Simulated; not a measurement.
**FePt3 (Pm-3m): equation of state**

Aim: the bulk modulus of FePt3 (Pm-3m) from energies at several volumes around the relaxed one, with shape and atoms relaxed at each.

Program: an electronic-structure code. Level of theory: DFT PBE, scalar-relativistic, plane waves, PAW. These are calculated values, not measurements.

## (1) The structure to begin with

It takes space group P4/mmm (No. 123, tetragonal). Conventional cell: a = 3.909 Å, b = 3.909 Å, c = 3.898 Å, α = 90.00°, β = 90.00°, γ = 90.00°. Fe (site symmetry 4/mmm) has 12 Pt at 2.76 Å as nearest neighbours. Pt (site symmetry 4/mmm) has 8 Pt at 2.76 Å and 4 Fe at 2.76 Å as nearest neighbours. Pt (site symmetry mmm) has 4 Fe at 2.76 Å and 8 Pt at 2.76 Å as nearest neighbours.

As a file:

```
Fe Pt
1.0
     0.00000    3.90854    3.90854
     0.00000   -3.90854    3.90854
     3.89829    0.00000    0.00000
Fe Pt
2 6
Direct
  0.00000 0.00000 0.00000
  0.50000 0.50000 0.00000
  0.50000 0.00000 0.00000
  0.25000 0.25000 0.50000
  0.25000 0.75000 0.50000
  0.00000 0.50000 0.00000
  0.75000 0.75000 0.50000
  0.75000 0.25000 0.50000
```

An earlier run at PBE left this cell at 14.888 Å³/atom and 0.00 GPa (8×8×10 mesh). The large moments point both ways and cancel.

Volume factors to run: 0.980, 1.020, 0.960, 1.040.

## (2) At 0.980 of the relaxed volume

Contents of input.yaml:

```yaml
crystal:
  lattice:
    - [0.0, 3.8823044335, 3.8823044335]
    - [0.0, -3.8823044335, 3.8823044335]
    - [3.8721236991, 0.0, 0.0]
  atoms:
    - { symbol: Fe, position: [0.0, 0.0, 0.0], spin: 3.64 }
    - { symbol: Pt, position: [0.5, 0.0, 0.0] }
    - { symbol: Pt, position: [0.2500000026, 0.2500000026, 0.5] }
    - { symbol: Pt, position: [0.2500000026, -0.2500000026, 0.5] }
    - { symbol: Fe, position: [0.5, 0.5, 0.0], spin: -3.64 }
    - { symbol: Pt, position: [1.0, 0.5, 0.0] }
    - { symbol: Pt, position: [0.7499999974, 0.7499999974, 0.5] }
    - { symbol: Pt, position: [0.7499999974, 0.2500000026, 0.5] }
basis:
  ecutwfc: 420
  ecutrho_ratio: 4
kpoints:
  mp_grid: { grid: [8, 8, 10] }
hamiltonian:
  xc: pbe
scf:
  occupations: { method: gaussian, width: 0.05 }
output:
  forces: true
  stress: true
  eigenvalues: true
  populations: true
magnetization:
  spin_polarized: true
relax:
  f_tol: 0.01
  max_steps: 40
  cell: { stress_tol: 0.1, fix: [volume] }
```

Launch:

```bash
> dft run input.yaml --threads 4 --pin off --max-ram 10240MiB --backend cpu --events-out ev --progress --plain --runs-dir out
```

The log of the run:

```text
Warning: RAYON_NUM_THREADS=4 ignored (pool sized by the plan → 4); use --threads N
Engine: dft, aarch64-unknown-linux-gnu
Pseudopotentials: kind: paw
Pseudopotential: Fe, paw, valence charge 16, recommended cutoff 420 eV (normal), Fe.paw
Pseudopotential: Pt, paw, valence charge 18, recommended cutoff 420 eV (normal), Pt.paw
Functional definition: PBE
  parameter kappa = 0.804
  parameter beta = 0.06672455060314922
  exchange = pbe_x(kappa = kappa, mu = beta*pi^2/3)
  correlation = pbe_c(beta = beta)
Crystal: 8 atoms, lattice volume = 116.724 Å³
Basis set: ecut = 420 eV, 2305 PW (Γ), exchange–correlation on 80×80×54 points (8 copies of the dense FFT grid, shifted against one another)
Bands: 89, of which v1, the nominal top of the filled ones, is band 70 counted from 1 (69 counted from 0)
Symmetry: 16 space group operations
Space group: P4/mmm (ITA 123), of the structure as read, at distance tolerance 4.9e-5 Å
Magnetic group: BNS 123.349 (UNI 1009), of the structure as read, at distance tolerance 4.9e-5 Å
k-points: 90 of 640
Non-local potential: Fe, projectors of the file, l = 0: 3, l = 1: 2, l = 2: 3, l = 3: 1
Non-local potential: Pt, projectors of the file, l = 0: 3, l = 1: 2, l = 2: 2, l = 3: 1
PAW form: soft (Blöchl's): semilocal exchange-correlation on the pseudo side does not see the compensation charge
PAW one-centre angular grid: Fe, 590 points (default); XC on 64 Gauss nodes
PAW one-centre angular grid: Pt, 590 points (default); XC on 64 Gauss nodes
Initial density: superposition of atomic densities (chi_scale 0.1, normalization cell)
Starting moments: Σ|m| = 7.28 μB on 2 of 8 sites
Starting magnetic order: antiferromagnet; a translation exchanges its spin sublattices: spin-degenerate at every k-point
Initial wavefunctions: pseudopotential atomic-orbital guess
Functional: x = pbe(κ = 0.804, μ = 0.2195149727645171), c = pbe(β = 0.06672455060314922)
WARN: the translation (0.5, 0.5, 0) carries every atom to within crystal.symmetry.tolerance of an atom of its element with the starting moment reversed, but both spin channels are solved: site 3 translated lies 7.35e-9 (fractional; 4.04e-8 Å) from site 7 (counted from 0 in this solve's list of atoms, which can differ from the deck's where the deck declares a space group, asks for a supercell or sets defects), and one channel is solved only where every such distance is under 5.68e-14 (fractional). A two-channel solve makes about twice the Hamiltonian applications of a one-channel solve. Where the deck types every atom, coordinates typed digit for digit as the partner's plus the translation, between 0 and 1 (0.2553 and 0.7553), lie under that distance; relaxed ones, or ones converted from Cartesian, may not. crystal.symmetry.spin_inversion_symmetry: false solves both channels without this notice (see the input reference for what else it changes)
SCF iter   1: F=—  HF=-84102.794848 eV  |F-HF|=—  |Δ(HF+E_count)|=         —  Δρ=5.04e-2 (↑5.04e-2 ↓5.04e-2)  dr2=1.32e1  dr2_m=7.20e-2  M=0.000 μB ∫|m|=7.035 μB  β_m=0.30  ethr=3.10e-3  ⟨swp⟩=5.1  Hψ=50588  notcnv=0  defer=405
Mixer restart at iter 1: flushing history
preconditioner: auto → Kerker (q_TF=auto, 2.812 Å⁻¹)  [metal: Δε(μ)=0.005 eV  Ē_g=8.837 eV  σ=0.050 eV  W_gap=0.06  n_scr=46 (ndim 8)  ℏωp=30.0 eV  f_vac=0.000  D(μ)=5.53/eV (n_scr^D=46)]
spin=Collinear: Kerker preconditioning applied to the charge; magnetization (m = ρ↑ − ρ↓) channel mixes plain (no charge-response kernel on spin).
SCF iter   2: F=—  HF=-84101.517604 eV  |F-HF|=—  |Δ(HF+E_count)|=    1.28e0  Δρ=3.22e-2 (↑3.22e-2 ↓3.22e-2)  dr2=5.27e0  dr2_m=3.53e-2  M=0.000 μB ∫|m|=7.059 μB  β_m=0.54  ethr=3.10e-3  ⟨swp⟩=2.0  Hψ=19814  notcnv=0  defer=2078
SCF iter   3: F=—  HF=-84100.727390 eV  |F-HF|=—  |Δ(HF+E_count)|=   7.90e-1  Δρ=6.26e-3 (↑6.26e-3 ↓6.26e-3)  dr2=1.31e-1  dr2_m=2.48e-3  M=-0.000 μB ∫|m|=7.060 μB  β_m=0.66  ethr=3.10e-3  ⟨swp⟩=2.0  Hψ=23944  notcnv=0  defer=2076
SCF iter   4: F=—  HF=-84100.753351 eV  |F-HF|=—  |Δ(HF+E_count)|=         —  Δρ=3.42e-3 (↑3.42e-3 ↓3.42e-3)  dr2=2.71e-2  dr2_m=5.98e-4  M=-0.000 μB ∫|m|=7.077 μB  β_m=0.66  ethr=9.32e-5  ⟨swp⟩=2.2  Hψ=23649  notcnv=0  defer=2012
Mixer restart at iter 4: flushing history
SCF iter   5: F=—  HF=-84100.751718 eV  |F-HF|=—  |Δ(HF+E_count)|=   1.63e-3  Δρ=1.76e-3 (↑1.76e-3 ↓1.76e-3)  dr2=1.83e-2  dr2_m=1.62e-4  M=-0.000 μB ∫|m|=7.065 μB  β_m=0.65  ethr=1.93e-5  ⟨swp⟩=2.0  Hψ=28584  notcnv=0  defer=2012
SCF iter   6: F=—  HF=-84100.749109 eV  |F-HF|=—  |Δ(HF+E_count)|=   2.61e-3  Δρ=1.28e-3 (↑1.28e-3 ↓1.28e-3)  dr2=4.14e-3  dr2_m=1.38e-4  M=-0.000 μB ∫|m|=7.093 μB  β_m=0.67  ethr=1.31e-5  ⟨swp⟩=2.0  Hψ=28580  notcnv=0  defer=2012
SCF iter   7: F=—  HF=-84100.749058 eV  |F-HF|=—  |Δ(HF+E_count)|=   5.09e-5  Δρ=7.58e-4 (↑7.58e-4 ↓7.58e-4)  dr2=1.25e-3  dr2_m=2.13e-4  M=-0.000 μB ∫|m|=7.107 μB  β_m=0.84  ethr=2.96e-6  ⟨swp⟩=2.0  Hψ=26759  notcnv=0  defer=2012
SCF iter   8: F=—  HF=-84100.749319 eV  |F-HF|=—  |Δ(HF+E_count)|=   2.61e-4  Δρ=1.46e-4 (↑1.46e-4 ↓1.46e-4)  dr2=1.06e-4  dr2_m=3.07e-7  M=0.000 μB ∫|m|=7.115 μB  β_m=0.79  ethr=8.91e-7  ⟨swp⟩=2.0  Hψ=27082  notcnv=0  defer=2012
[... 2 lines left out ...]
SCF iter  11: F=—  HF=-84100.749251 eV  |F-HF|=—  |Δ(HF+E_count)|=   9.49e-8  Δρ=8.67e-6 (↑8.67e-6 ↓7.71e-6)  dr2=1.91e-7  dr2_m=3.82e-8  M=-0.000 μB ∫|m|=7.113 μB  β_m=0.96  ethr=1.65e-8  ⟨swp⟩=2.0  Hψ=19682  notcnv=0  defer=2004
SCF iter  12: F=—  HF=-84100.749251 eV  |F-HF|=—  |Δ(HF+E_count)|=   6.33e-9  Δρ=3.20e-6 (↑2.47e-6 ↓3.20e-6)  dr2=3.42e-8  dr2_m=4.31e-10  M=0.000 μB ∫|m|=7.113 μB  β_m=0.98  ethr=1.37e-10  ⟨swp⟩=2.1  Hψ=24887  notcnv=0  defer=2004
SCF iter  13: F=—  HF=-84100.749251 eV  |F-HF|=—  |Δ(HF+E_count)|=  5.97e-10  Δρ=3.87e-6 (↑2.23e-6 ↓3.87e-6)  dr2=3.22e-8  dr2_m=9.76e-10  M=-0.000 μB ∫|m|=7.112 μB  β_m=0.73  ethr=2.45e-11  ⟨swp⟩=2.0  Hψ=27382  notcnv=0  defer=2004
SCF iter  14: F=-84100.749251 eV  HF=-84100.749251 eV  |F-HF|=3.03e-9  |Δ(HF+E_count)|=   4.03e-9  Δρ=1.19e-6 (↑5.82e-7 ↓1.19e-6)  dr2=3.62e-9  dr2_m=2.74e-10  M=-0.000 μB ∫|m|=7.112 μB  ethr=2.30e-11  ⟨swp⟩=7.8  Hψ=67166  notcnv=0
SCF 1 converged in 14 iterations: F = -84100.749251 eV  dr2 = 3.62e-9
relax step   1: F+E_penalty+E_count = -84100.74925122 eV  Δ(F+E_penalty+E_count) = +0.000e0 eV  max|allowed force component| = 2.537e-6 eV/Å  Δτ_max = 0.0000 Å  P = +4.835 GPa  Ω = 116.724 Å³  fix = [volume]  reactions: volume +4.835 GPa  (14 SCF iters, dr2 threshold 1.00e-7 eV, accepted)
Initial density: handed on by an earlier stage of this run
Starting moments: Σ|m| = 7.28 μB on 2 of 8 sites; this step starts from the density that it was given
Initial wavefunctions: pseudopotential atomic-orbital guess (no wavefunctions were taken with the density)
the translation (0.5, 0.5, 0) carries every atom to within crystal.symmetry.tolerance of an atom of its element with the starting moment reversed, but both spin channels are solved: site 3 translated lies 7.35e-9 (fractional; 4.04e-8 Å) from site 7 (counted from 0 in this solve's list of atoms, which can differ from the deck's where the deck declares a space group, asks for a supercell or sets defects), and one channel is solved only where every such distance is under 5.68e-14 (fractional). A two-channel solve makes about twice the Hamiltonian applications of a one-channel solve. Where the deck types every atom, coordinates typed digit for digit as the partner's plus the translation, between 0 and 1 (0.2553 and 0.7553), lie under that distance; relaxed ones, or ones converted from Cartesian, may not. crystal.symmetry.spin_inversion_symmetry: false solves both channels without this notice (see the input reference for what else it changes)
iter 1 solved again at ethr=1.45e-8 eV; its pass at ethr=3.10e-3 eV (dr2=2.04e-5 eV) is discarded
SCF iter   1: F=—  HF=-84100.749250 eV  |F-HF|=—  |Δ(HF+E_count)|=         —  Δρ=5.00e-7 (↑5.00e-7 ↓4.76e-7)  dr2=8.16e-10  dr2_m=5.11e-12  M=0.000 μB ∫|m|=7.112 μB  β_m=0.65  ethr=1.45e-8  ⟨swp⟩=3.6  Hψ=100416  notcnv=0
eigensolver tolerance schedule: the retry pair's looser diagonalisation over-reported the residual by 24935.53 of it (diagonalisation noise at 0.13 of the residual, at the tolerance the schedule requests for it); recorded, not acted on — ethr = c·dr2/N_el stays at c = 1.0e-1
preconditioner: auto → Kerker (q_TF=auto, 2.466 Å⁻¹)  [metal: Δε(μ)=0.003 eV  Ē_g=8.984 eV  σ=0.050 eV  W_gap=0.03  n_scr=30 (ndim 8)  ℏωp=30.0 eV  f_vac=0.000  D(μ)=6.55/eV (n_scr^D=62)]
spin=Collinear: Kerker preconditioning applied to the charge; magnetization (m = ρ↑ − ρ↓) channel mixes plain (no charge-response kernel on spin).
SCF iter   2: F=—  HF=-84100.749251 eV  |F-HF|=—  |Δ(HF+E_count)|=   1.27e-6  Δρ=4.18e-7 (↑4.18e-7 ↓3.79e-7)  dr2=4.28e-10  dr2_m=3.44e-11  M=0.000 μB ∫|m|=7.112 μB  β_m=0.39  ethr=1.00e-12  ⟨swp⟩=2.9  Hψ=35465  notcnv=0
SCF iter   3: F=—  HF=-84100.749251 eV  |F-HF|=—  |Δ(HF+E_count)|=  1.46e-10  Δρ=1.89e-7 (↑1.87e-7 ↓1.89e-7)  dr2=1.61e-10  dr2_m=6.21e-12  M=0.000 μB ∫|m|=7.112 μB  β_m=0.69  ethr=1.00e-12  ⟨swp⟩=1.7  Hψ=16646  notcnv=0
SCF iter   4: F=—  HF=-84100.749251 eV  |F-HF|=—  |Δ(HF+E_count)|=  2.91e-11  Δρ=4.80e-7 (↑1.66e-7 ↓4.80e-7)  dr2=5.16e-10  dr2_m=3.50e-11  M=-0.000 μB ∫|m|=7.112 μB  β_m=0.64  ethr=1.00e-12  ⟨swp⟩=1.0  Hψ=16020  notcnv=0
SCF iter   5: F=-84100.749251 eV  HF=-84100.749251 eV  |F-HF|=2.04e-10  |Δ(HF+E_count)|=  4.37e-11  Δρ=3.05e-7 (↑9.90e-8 ↓3.05e-7)  dr2=2.15e-10  dr2_m=1.44e-11  M=-0.000 μB ∫|m|=7.112 μB  ethr=1.00e-12  ⟨swp⟩=2.1  Hψ=36137  notcnv=0
SCF 2 converged in 5 iterations: F = -84100.749251 eV  dr2 = 2.15e-10
relax step   2: F+E_penalty+E_count = -84100.74925123 eV  Δ(F+E_penalty+E_count) = -2.692e-9 eV  max|allowed force component| = 1.807e-6 eV/Å  Δτ_max = 0.0000 Å  P = +4.835 GPa  Ω = 116.724 Å³  fix = [volume]  reactions: volume +4.835 GPa  stress off target by 6.81e-3 GPa on what of the cell is left free  SCF on the basis re-selected at this cell (its energy is not comparable with the rows above)  (5 SCF iters)
basis re-selected at this cell: Δ(F+E_penalty+E_count) = -2.692e-9 eV, ΔP = +0.000 GPa vs the last step (what re-selecting the basis moved, of the pressure what is left beyond the Pulay correction that the steps carried, after the strain that the cell walked since its last selection, with what the two solves' SCF thresholds leave and, on support functions, any second-order correction that the steps lacked; it is no measure of the basis error at this ecutwfc). This SCF's stress stands 6.81e-3 GPa from its target on what of the cell is left free (relax.cell.stress_tol is 1.00e-1 GPa) and its largest allowed force component is 1.81e-6 eV/Å (relax.f_tol is 1.00e-2 eV/Å): within both
SCF converged after 5 iterations
Magnetization: -0.0000 μB (70.0000 up, 70.0000 down)
Absolute magnetization: 7.1220 μB (∫|ρ↑−ρ↓|, with the PAW one-centre terms)
Spin contamination: 4.0887 ħ² per cell (⟨S²⟩ above its minimum at these occupations)
Per-site moments (μB) at R_I (Å): [(3.2768406495072946, 1.1309127784022757), (1.7712187855805296e-7, 1.1309127725060881), (1.928918930934192e-7, 1.1309127666099), (1.928918929603333e-7, 1.1309127666099001), (-3.2768438211442703, 1.1309127666099), (1.7712187896960976e-7, 1.1309127725060881), (1.9289189286186837e-7, 1.1309127666099004), (1.9289189304119618e-7, 1.1309127666099004)]
Free energy (F): -84100.749251 eV
Harris-Foulkes:  -84100.749251 eV  (|F-HF|=2.04e-10)
Internal energy: -84100.741060 eV  (E = F + TS)
E sigma→0 (E₀):  -84100.745156 eV
Entropy (-TS):   -0.008191 eV (-1.024 meV/atom)
Fermi energy:    21.915604 eV
--- Per-component energies (eV) ---
  E_band       = -1288.348326
  E_kinetic    = 4516.460601
  E_local      = -13244.573264  (includes V_loc(G=0)·N_el)
  E_nonlocal   = 1643.449931
  E_hartree    = 5125.469972
  E_xc         = -1806.201159
  E_vxc        = -2120.289072  (∫ρ·V_xc dr)
  E_paw        = -59460.306584  (= ΣΔE_a)
  E_vpaw       = -2334.338482  (= ΣTr[D̂ρ^β])
  E_aug_tail   = 0.002972  (compensation charges beyond the density's cutoff)
  E_ewald      = -20875.043529
  E_smearing   = -0.008191  (= −TS)
  E_closure    = 0.000000  (closes the sum)
  Σ components = -84100.749251   (vs F -84100.749251, Δ=0.00e0)
--- Forces (eV/Å), atoms counted from 1 ---
  atom   1  Fe    -0.00000000    -0.00000000    -0.00000000
  atom   2  Pt     0.00000000    -0.00000000    -0.00000000
  atom   3  Pt     0.00000000    -0.00000000    -0.00000181
  atom   4  Pt    -0.00000000    -0.00000181     0.00000000
  atom   5  Fe     0.00000000     0.00000000     0.00000000
  atom   6  Pt     0.00000000     0.00000000     0.00000000
  atom   7  Pt    -0.00000000    -0.00000000     0.00000181
  atom   8  Pt     0.00000000     0.00000181     0.00000000
  max |Σ_I F_I| component: 9.25e-28 eV/Å
--- Stress (GPa, compression-positive) ---
        4.841467      -0.000000      -0.000000
       -0.000000       4.831259       0.000000
       -0.000000       0.000000       4.831259
  P = ⅓ Tr σ = 4.8347 GPa (48.347 kbar)
--- Band table (eV; the first three rows and the last of 180) ---
  k-point 0 ↑: bands = ["-76.6945", "-76.6773", "-76.6773", "-76.6645", "-76.6149", "-76.6107", "-67.6493", "-63.9138", "-33.7010", "-33.7010", "-33.6402", "-31.0848", "-31.0848", "-31.0791", "-31.0772", "-31.0371", "-30.8908", "-30.8908", "-30.8749", "-30.8641", "-30.8486", "-30.8486", "-30.8144", "-30.8144", "-30.7759", "-30.7347", "-30.7177", "-30.7177", "-30.7163", "-30.0173", "-30.0163", "-30.0163", "11.9196", "14.7132", "15.4579", "15.4623", "15.6158", "15.6246", "15.6246", "15.8898", "15.8898", "16.6516", "16.8234", "17.0896", "17.1466", "17.5143", "17.5143", "17.7723", "17.7723", "17.8350", "18.5583", "18.5583", "18.6137", "18.8584", "19.1332", "19.2791", "19.2791", "19.3357", "20.1253", "20.1580", "20.1580", "20.2821", "20.6987", "20.8595", "21.3524", "21.7644", "22.0100", "22.4793", "22.5206", "22.5206", "22.5886", "22.7121", "22.7121", "23.5431", "23.5431", "23.5700", "23.5952", "23.8639", "23.8731", "23.8731", "30.4079", "30.4619", "31.7564", "32.5495", "32.7573", "32.7880", "32.7880", "32.8704", "33.0934"]
  k-point 1 ↑: bands = ["-76.6941", "-76.6773", "-76.6773", "-76.6645", "-76.6149", "-76.6110", "-67.6493", "-63.9138", "-33.7010", "-33.7010", "-33.6403", "-31.0988", "-31.0803", "-31.0803", "-31.0690", "-31.0374", "-30.9190", "-30.9190", "-30.8644", "-30.8551", "-30.8364", "-30.8364", "-30.7987", "-30.7987", "-30.7759", "-30.7347", "-30.7253", "-30.7220", "-30.7220", "-30.0172", "-30.0163", "-30.0163", "12.0518", "14.7995", "15.4932", "15.5670", "15.6581", "15.6740", "15.6740", "15.7789", "15.7789", "16.1845", "16.2863", "17.5573", "17.5573", "17.6311", "17.7521", "17.8646", "17.9844", "17.9844", "18.5512", "18.5512", "18.6413", "18.8433", "19.0308", "19.0766", "19.2385", "19.2385", "20.2163", "20.2163", "20.2985", "20.4778", "20.6075", "20.8952", "21.3617", "21.6820", "21.8310", "21.8310", "21.8876", "22.4797", "22.5814", "22.5814", "22.5931", "22.9797", "23.5554", "23.8007", "23.8191", "23.8191", "24.4101", "24.4101", "30.3312", "30.5878", "31.3027", "31.3027", "31.5019", "31.7463", "32.3463", "32.9515", "32.9515"]
  k-point 2 ↑: bands = ["-76.6931", "-76.6773", "-76.6773", "-76.6645", "-76.6149", "-76.6121", "-67.6493", "-63.9138", "-33.7011", "-33.7011", "-33.6408", "-31.1393", "-31.0681", "-31.0681", "-31.0464", "-31.0368", "-30.9592", "-30.9592", "-30.8654", "-30.8318", "-30.8318", "-30.8142", "-30.7758", "-30.7656", "-30.7656", "-30.7513", "-30.7347", "-30.7323", "-30.7323", "-30.0171", "-30.0162", "-30.0162", "12.4381", "15.0388", "15.4545", "15.4545", "15.5787", "15.6610", "15.6669", "15.8603", "15.8661", "15.9419", "15.9419", "17.6826", "17.6826", "17.8619", "18.2658", "18.3898", "18.4268", "18.4268", "18.5268", "18.5268", "18.5912", "18.8104", "18.9460", "18.9930", "19.2276", "19.2276", "20.1669", "20.1669", "20.3277", "20.3515", "20.9390", "21.0445", "21.0589", "21.0589", "21.3890", "21.4759", "21.5411", "21.6762", "22.4026", "22.4026", "22.4807", "22.6203", "23.4988", "23.5957", "23.6377", "23.6377", "25.6919", "25.6919", "29.6311", "29.6311", "30.1186", "30.1258", "30.1298", "30.6597", "32.7626", "32.7626", "33.2240"]
  k-point 89 ↓: bands = ["-76.6773", "-76.6773", "-76.6773", "-76.6773", "-76.6149", "-76.6149", "-67.6493", "-63.9138", "-33.6995", "-33.6995", "-33.6418", "-31.0583", "-31.0583", "-31.0280", "-31.0072", "-30.9251", "-30.9251", "-30.8979", "-30.8979", "-30.8966", "-30.8839", "-30.8834", "-30.8834", "-30.8511", "-30.7971", "-30.7465", "-30.7465", "-30.7189", "-30.6859", "-30.0237", "-30.0237", "-30.0151", "15.8973", "15.8973", "15.9006", "15.9067", "16.5500", "16.6976", "16.7858", "16.7858", "17.0963", "17.0963", "17.1466", "17.1527", "17.5162", "17.5179", "17.5479", "17.5479", "17.5716", "17.6181", "17.6181", "18.0879", "18.0890", "18.2339", "18.2339", "18.5186", "19.2817", "19.2881", "19.2946", "19.2946", "19.3292", "19.3292", "19.5161", "20.1581", "20.1642", "20.3215", "20.3215", "20.3711", "20.3711", "20.5464", "21.4093", "21.8662", "23.3312", "23.3312", "23.5653", "23.9002", "23.9116", "23.9116", "23.9309", "23.9795", "32.1486", "32.5360", "32.6777", "32.6777", "32.8335", "32.9434", "32.9434", "33.0782", "33.2163"]
--- Relaxed structure (1 steps of the walk, 1 accepted, 1 SCFs on fresh bases) ---
  F+E_penalty+E_count = -84100.74925123 eV   max|allowed force component| = 1.807e-6 eV/Å   (the final SCF, on the basis selected at the relaxed cell)
  cell:  # Å, volume = 116.7235 Å³
    - [0.0, 3.8823044335, 3.8823044335]
    - [0.0, -3.8823044335, 3.8823044335]
    - [3.8721236991, 0.0, 0.0]
  atoms:
    - { symbol: Fe, position: [0.0, 0.0, 0.0] }
    - { symbol: Pt, position: [0.5, 0.0, 0.0] }
    - { symbol: Pt, position: [0.25000000260000005, 0.25000000260000005, 0.49999999999999994] }
    - { symbol: Pt, position: [0.25000000260000005, -0.25000000260000005, 0.49999999999999994] }
    - { symbol: Fe, position: [0.5, 0.5, 0.0] }
    - { symbol: Pt, position: [1.0, 0.5000000000000001, 0.0] }
    - { symbol: Pt, position: [0.7499999974000001, 0.7499999974000001, 0.49999999999999994] }
    - { symbol: Pt, position: [0.7499999974, 0.25000000259999994, 0.49999999999999994] }
--- Löwdin populations: 8 sites ---
  site symbol       q [e]    m [muB]
     0     Fe     15.4483     3.2659
     1     Pt     17.9567     0.0000
     2     Pt     17.9501     0.0000
     3     Pt     17.9501     0.0000
     4     Fe     15.4483    -3.2659
     5     Pt     17.9567     0.0000
     6     Pt     17.9501     0.0000
     7     Pt     17.9501     0.0000
  spilling = 0.009925 (of n_electrons = 140.000000)
```

It took 92 s on 4 threads of Arm Neoverse V1, shared host; peak memory 1.5 GiB.

The steps of the relaxation:

| step | energy from step 1 (meV/atom) | largest force component (eV/Å) | pressure (GPa) | volume (Å³/atom) |
| --- | --- | --- | --- | --- |
| 1 | 0.0 | 0.000 | 4.83 | 14.590 |
| 2 | 0.0 | 0.000 | 4.83 | 14.590 |

Step 1 is the start. Step 2 repeats the geometry before it on a plane-wave basis chosen anew for the final cell, which leaves the energy as it was.

In short: volume 14.590 Å³/atom, pressure 4.83 GPa, metallic, moments in the atoms' spheres Fe 3.28, -3.28 μB.

[end of part 1 of 4]
